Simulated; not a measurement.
# AsH2+ (triplet): wave-function methods side by side at scale of all distances = 1.490, cc-pVDZ, part 2 of 2

Gaussian basis; cc-pVDZ, core rule «outside noble gas», up to 14 orbitals frozen.

### Step 11. CASSCF and NEVPT2, 4 electrons in 4 orbitals

Contents of in.yaml:

```yaml
crystal:
  periodic: [false, false, false]
  atoms:
    - {symbol: As, position_ang: [0.000000, -0.028456, 0.000000]}
    - {symbol: H, position_ang: [0.000000, 1.057597, -1.972776]}
    - {symbol: H, position_ang: [0.000000, 1.057597, 1.972776]}
basis:
  gaussian: {orbitals: cc-pVDZ}
total_charge: 1
magnetization: {spin_polarized: false, initial_magnetization: 2}
correlation: {method: sc_nevpt2, electrons: outside_noble_gas, active_space: {window: {electrons: 4, orbitals: 4}}}
```

Started as:

```console
> dft run in.yaml --threads 1 --pin off --events-out ev --progress --plain --max-ram 2393MiB
```

The log of the run:

```text
Functional definition: HF
  name "HF"
  cite "Fock, Z. Phys. 61, 126 (1930) doi:10.1007/BF01340294"
  parent pbe
  exchange = exact_x
  correlation = 0
413 factors; integrals over basis functions are off by at most 1.4e-3 eV
mean field evaluation 1: about -60811.9314 eV, gradient 6.4e0 eV
mean field evaluation 2: about -60811.9333 eV, gradient 6.4e0 eV
mean field evaluation 4: about -60812.2509 eV, gradient 6.6e-1 eV
mean field evaluation 8: about -60812.2564 eV, gradient 7.4e-4 eV
mean field evaluation 16: about -60812.4650 eV, gradient 3.2e-4 eV
mean field evaluation 32: about -60812.2830 eV, gradient 3.5e0 eV
mean field evaluation 64: about -60812.2564 eV, gradient 2.4e-6 eV
mean field -60812.46499812 eV, -2234.8168685117 hartree, gradient 2.2e-6 eV, S^2 2.000000; 9 other end points of the search recorded, 0 dependent functions left out
reference -60812.25639202 eV, -2234.8092023788 hartree; 18, 16 occupied and 19, 21 virtual orbitals, 413 factors
state -60813.71521544 eV, -2234.8628131507 hartree
state -60813.71521544 eV, -2234.8628131507 hartree; corrected -60815.25572130 eV, -2234.9194256968 hartree
Total energy: -60815.25572130 eV, -2234.9194256968 hartree
```

It took 1.2 s on 1 thread of Intel Xeon 6975P-C, shared host.

From the report: 18 determinants; active occupations 1.79, 1.00, 1.00, 0.21.

### Step 12. CASSCF and MRCISD+Q, 6 electrons in 6 orbitals

in.yaml, as its differences from that of step 11:

```diff
@@ -10,2 +10,2 @@
 magnetization: {spin_polarized: false, initial_magnetization: 2}
-correlation: {method: sc_nevpt2, electrons: outside_noble_gas, active_space: {window: {electrons: 4, orbitals: 4}}}
+correlation: {method: fic_mrcisd_q, electrons: outside_noble_gas, active_space: {window: {electrons: 6, orbitals: 6}, shells: [{species: As, l: s, shell: 4}, {species: As, l: p, shell: 4}, {species: H, l: s, shell: 1}]}}
```

The command is unchanged.

The log of the run, shortened:

```text
Functional definition: HF
  name "HF"
  cite "Fock, Z. Phys. 61, 126 (1930) doi:10.1007/BF01340294"
  parent pbe
[...]
684 factors; integrals over basis functions are off by at most 9.6e-8 eV
[...]
mean field -60812.46502115 eV, -2234.8168693581 hartree, gradient 2.8e-6 eV, S^2 2.000000; 9 other end points of the search recorded, 0 dependent functions left out
reference -60812.46502115 eV, -2234.8168693581 hartree; 18, 16 occupied and 19, 21 virtual orbitals, 684 factors
state -60814.52877958 eV, -2234.8927110814 hartree
contracted CI cycle   1: correlation 0.00000000 eV, 0.0000000000 hartree, residual 8.20e0 eV
contracted CI cycle   2: correlation -1.52869312 eV, -0.0561784361 hartree, residual 1.41e0 eV
contracted CI cycle   3: correlation -1.56732303 eV, -0.0575980589 hartree, residual 2.48e-1 eV
contracted CI cycle   4: correlation -1.56854468 eV, -0.0576429536 hartree, residual 4.76e-2 eV
contracted CI cycle   5: correlation -1.56858442 eV, -0.0576444140 hartree, residual 1.10e-2 eV
contracted CI cycle   6: correlation -1.56858650 eV, -0.0576444905 hartree, residual 2.24e-3 eV
contracted CI cycle   7: correlation -1.56858659 eV, -0.0576444938 hartree, residual 4.55e-4 eV
state -60814.52877958 eV, -2234.8927110814 hartree; corrected -60816.15940164 eV, -2234.9526353368 hartree
Total energy: -60816.15940164 eV, -2234.9526353368 hartree
Checks for a lower state left out: starts, orbital_swaps
```

Run time: 1.4 s. Hardware: 1 thread of Intel Xeon 6975P-C, shared host.

From the report: 104 determinants; active occupations 1.97, 1.74, 1.01, 1.00, 0.15, 0.13.

### Step 13. CASSCF and NEVPT4(SD), 6 electrons in 6 orbitals

Contents of in.yaml:

```yaml
crystal:
  periodic: [false, false, false]
  atoms:
    - {symbol: As, position_ang: [0.000000, -0.028456, 0.000000]}
    - {symbol: H, position_ang: [0.000000, 1.057597, -1.972776]}
    - {symbol: H, position_ang: [0.000000, 1.057597, 1.972776]}
basis:
  gaussian: {orbitals: cc-pVDZ}
total_charge: 1
magnetization: {spin_polarized: false, initial_magnetization: 2}
correlation: {method: fic_nevpt4_sd, electrons: outside_noble_gas, active_space: {window: {electrons: 6, orbitals: 6}, shells: [{species: As, l: s, shell: 4}, {species: As, l: p, shell: 4}, {species: H, l: s, shell: 1}]}}
```

Same command.

The log of the run:

```text
Functional definition: HF
  name "HF"
  cite "Fock, Z. Phys. 61, 126 (1930) doi:10.1007/BF01340294"
  parent pbe
  exchange = exact_x
  correlation = 0
684 factors; integrals over basis functions are off by at most 9.6e-8 eV
mean field evaluation 1: about -60811.9245 eV, gradient 6.4e0 eV
mean field evaluation 2: about -60811.9319 eV, gradient 6.4e0 eV
mean field evaluation 4: about -60812.2510 eV, gradient 6.6e-1 eV
mean field evaluation 8: about -60812.2564 eV, gradient 8.4e-4 eV
mean field evaluation 16: about -60812.4650 eV, gradient 2.8e-4 eV
mean field evaluation 32: about -60812.2808 eV, gradient 3.5e0 eV
mean field -60812.46502115 eV, -2234.8168693581 hartree, gradient 2.8e-6 eV, S^2 2.000000; 9 other end points of the search recorded, 0 dependent functions left out
reference -60812.46502115 eV, -2234.8168693581 hartree; 18, 16 occupied and 19, 21 virtual orbitals, 684 factors
state -60814.52877958 eV, -2234.8927110814 hartree
state -60814.52877958 eV, -2234.8927110814 hartree; corrected -60816.12772894 eV, -2234.9514713867 hartree
Total energy: -60816.12772894 eV, -2234.9514713867 hartree
Checks for a lower state left out: starts, orbital_swaps
```

Run time: 1.2 s. Hardware: 1 thread of Intel Xeon 6975P-C, shared host.

From the report: 104 determinants; active occupations 1.97, 1.74, 1.01, 1.00, 0.15, 0.13.

### Step 14. CASSCF and NEVPT2, 6 electrons in 6 orbitals

Contents of in.yaml:

```yaml
crystal:
  periodic: [false, false, false]
  atoms:
    - {symbol: As, position_ang: [0.000000, -0.028456, 0.000000]}
    - {symbol: H, position_ang: [0.000000, 1.057597, -1.972776]}
    - {symbol: H, position_ang: [0.000000, 1.057597, 1.972776]}
basis:
  gaussian: {orbitals: cc-pVDZ}
total_charge: 1
magnetization: {spin_polarized: false, initial_magnetization: 2}
correlation: {method: sc_nevpt2, electrons: outside_noble_gas, active_space: {window: {electrons: 6, orbitals: 6}, shells: [{species: As, l: s, shell: 4}, {species: As, l: p, shell: 4}, {species: H, l: s, shell: 1}]}}
```

Same command.

The log of the run:

```text
Functional definition: HF
  name "HF"
  cite "Fock, Z. Phys. 61, 126 (1930) doi:10.1007/BF01340294"
  parent pbe
  exchange = exact_x
  correlation = 0
684 factors; integrals over basis functions are off by at most 9.6e-8 eV
mean field evaluation 1: about -60811.9245 eV, gradient 6.4e0 eV
mean field evaluation 2: about -60811.9319 eV, gradient 6.4e0 eV
mean field evaluation 4: about -60812.2510 eV, gradient 6.6e-1 eV
mean field evaluation 8: about -60812.2564 eV, gradient 8.4e-4 eV
mean field evaluation 16: about -60812.4650 eV, gradient 2.8e-4 eV
mean field evaluation 32: about -60812.2808 eV, gradient 3.5e0 eV
mean field -60812.46502115 eV, -2234.8168693581 hartree, gradient 2.8e-6 eV, S^2 2.000000; 9 other end points of the search recorded, 0 dependent functions left out
reference -60812.46502115 eV, -2234.8168693581 hartree; 18, 16 occupied and 19, 21 virtual orbitals, 684 factors
state -60814.52877958 eV, -2234.8927110814 hartree
state -60814.52877958 eV, -2234.8927110814 hartree; corrected -60815.78467117 eV, -2234.9388642462 hartree
Total energy: -60815.78467117 eV, -2234.9388642462 hartree
Checks for a lower state left out: starts, orbital_swaps
```

Wall time 1.1 s (1 thread of Intel Xeon 6975P-C, shared host).

From the report: 104 determinants; active occupations 1.97, 1.74, 1.01, 1.00, 0.15, 0.13.

### Step 15. Full CI

Contents of in.yaml:

```yaml
crystal:
  periodic: [false, false, false]
  atoms:
    - {symbol: As, position_ang: [0.000000, -0.028456, 0.000000]}
    - {symbol: H, position_ang: [0.000000, 1.057597, -1.972776]}
    - {symbol: H, position_ang: [0.000000, 1.057597, 1.972776]}
basis:
  gaussian: {orbitals: cc-pVDZ}
total_charge: 1
magnetization: {spin_polarized: false, initial_magnetization: 2}
correlation: {method: fci, electrons: outside_noble_gas}
```

Launched as before.

The log of the run, shortened:

```text
Functional definition: HF
  name "HF"
  cite "Fock, Z. Phys. 61, 126 (1930) doi:10.1007/BF01340294"
  parent pbe
[...]
684 factors; integrals over basis functions are off by at most 9.6e-8 eV
[...]
mean field -60812.46502115 eV, -2234.8168693581 hartree, gradient 2.8e-6 eV, S^2 2.000000; 9 other end points of the search recorded, 0 dependent functions left out
[...]
unrestricted determinant -60813.33567996 eV, -2234.8488654791 hartree, S^2 2.6938
14 core orbitals not correlated: weight in the atoms' cores, before any rotation towards them, 1.000 or more for the frozen orbitals, at most 0.000 for the correlated occupied ones
reference -60812.25639842 eV, -2234.8092026141 hartree; 4, 2 occupied and 19, 21 virtual orbitals, 684 factors
state -60816.15363200 eV, -2234.9524233065 hartree
Total energy: -60816.15363200 eV, -2234.9524233065 hartree
```

Run time: 4.2 s. Hardware: 1 thread of Intel Xeon 6975P-C, shared host.

From the report: 781,936 determinants, symmetry B1.

### Step 16. Natural occupations

Natural occupations of the FCI state about the gap (report; correlated orbitals 1 to 10): 1.940, 1.744, 1.001, 0.990, 0.149, 0.124, 0.009, 0.008, 0.008, 0.007. The count of effectively unpaired electrons, Σ n²(2 − n)², is 2.34; a single determinant of this spin has 2.

### Step 17. All levels against the top one

The yardstick is full CI for this spin, exact in this basis with these frozen cores. Rows without a time come out of other runs: HF, MP2 and CCSD of CCSD(T), CCSDT of CCSDT(Q), CASSCF and MRCISD of the multireference runs.

Differences are taken before rounding.

| method | energy from the lowest RHF (meV) | from FCI (meV) | time |
| --- | --- | --- | --- |
| UHF | -870.7 | +2818.0 |  |
| RMP2 | -2459.2 | +1229.4 |  |
| UMP2 | -2348.9 | +1339.7 |  |
| CISD | -3277.2 | +411.5 | 0.75 s |
| RCCSD | -3420.1 | +268.5 |  |
| UCCSD | -3324.5 | +364.2 |  |
| RCCSD(T) | -3605.6 | +83.0 | 3.7 s |
| UCCSD(T) | -3444.8 | +243.8 | 3.9 s |
| BCCD(T) | -3608.6 | +80.0 | 3.9 s |
| RCCSDT | -3678.0 | +10.6 |  |
| UCCSDT | -3648.7 | +40.0 |  |
| CISDTQ | -3684.8 | +3.8 | 2.3 s |
| RCCSDT(Q) | -3686.9 | +1.7 | 6.5 s |
| UCCSDT(Q) | -3676.3 | +12.3 | 7 s |
| CASSCF pair | -1250.2 | +2438.4 |  |
| NEVPT2 pair | -2790.7 | +897.9 | 1.2 s |
| MRCISD pair | -3265.5 | +423.1 |  |
| MRCISD+Q pair | -3412.3 | +276.4 | 1.4 s |
| CASSCF valence | -2063.8 | +1624.9 |  |
| NEVPT2 valence | -3319.7 | +369.0 | 1.1 s |
| NEVPT4(SD) valence | -3662.7 | +25.9 | 1.2 s |
| MRCISD valence | -3632.4 | +56.3 |  |
| MRCISD+Q valence | -3694.4 | -5.8 | 1.4 s |
| FCI | -3688.6 | 0 | 4.2 s |

Among the levels timed on like hardware and quicker than the yardstick, those that no quicker one beats, quickest first: CISD (0.75 s, +411.5 meV); NEVPT2 valence (1.1 s, +369.0 meV); NEVPT4(SD) valence (1.2 s, +25.9 meV); MRCISD+Q valence (1.4 s, -5.8 meV); CISDTQ (2.3 s, +3.8 meV).

Left out of the table: RHF (another determinant or state than the rows shown).


### Step 18. Results

This closing draws on all 2 parts.

```
                         quantity                                                                               value
         FCI below the RHF energy                                                                          -3.6886 eV
                    RMP2 from FCI                                                                         +1229.4 meV
                    UMP2 from FCI                                                                         +1339.7 meV
                   RCCSD from FCI                                                                          +268.5 meV
                RCCSD(T) from FCI                                                                           +83.0 meV
                UCCSD(T) from FCI                                                                          +243.8 meV
               RCCSDT(Q) from FCI                                                                            +1.7 meV
               UCCSDT(Q) from FCI                                                                           +12.3 meV
             NEVPT2 pair from FCI                                                                          +897.9 meV
           MRCISD+Q pair from FCI                                                                          +276.4 meV
          NEVPT2 valence from FCI                                                                          +369.0 meV
levels within 1 kcal/mol (43 meV)  RCCSDT, UCCSDT, CISDTQ, RCCSDT(Q), UCCSDT(Q), NEVPT4(SD) valence, MRCISD+Q valence
                    T1 diagnostic                                                                               0.032
   effectively unpaired electrons                                                                                2.34
```

In words: RCCSD(T) misses by +83.0 meV, 2.2 % of the correlation energy. CCSD(T) misses by +83.0 meV on the restricted determinant and by +243.8 meV on the unrestricted one; the two need not hold the same state or core. MRCISD+Q valence falls below full CI: the +Q correction isn't variational, and the cores differ from full CI's. The occupations show some static correlation. Of the multireference levels listed MRCISD+Q valence comes nearest in total energy (-5.8 meV), which doesn't show that its space is the better one. Coupled cluster took another determinant than the lowest Hartree-Fock one. These misses are within one basis, not against nature; the frozen cores of restricted and unrestricted runs differ, which can shift their rows.

For cost: CISDTQ gets within 3.8 meV in 2.3 s, where FCI took 4.2 s; the quickest level in the cost chart, CISD, takes 0.75 s and misses by 411.5 meV.
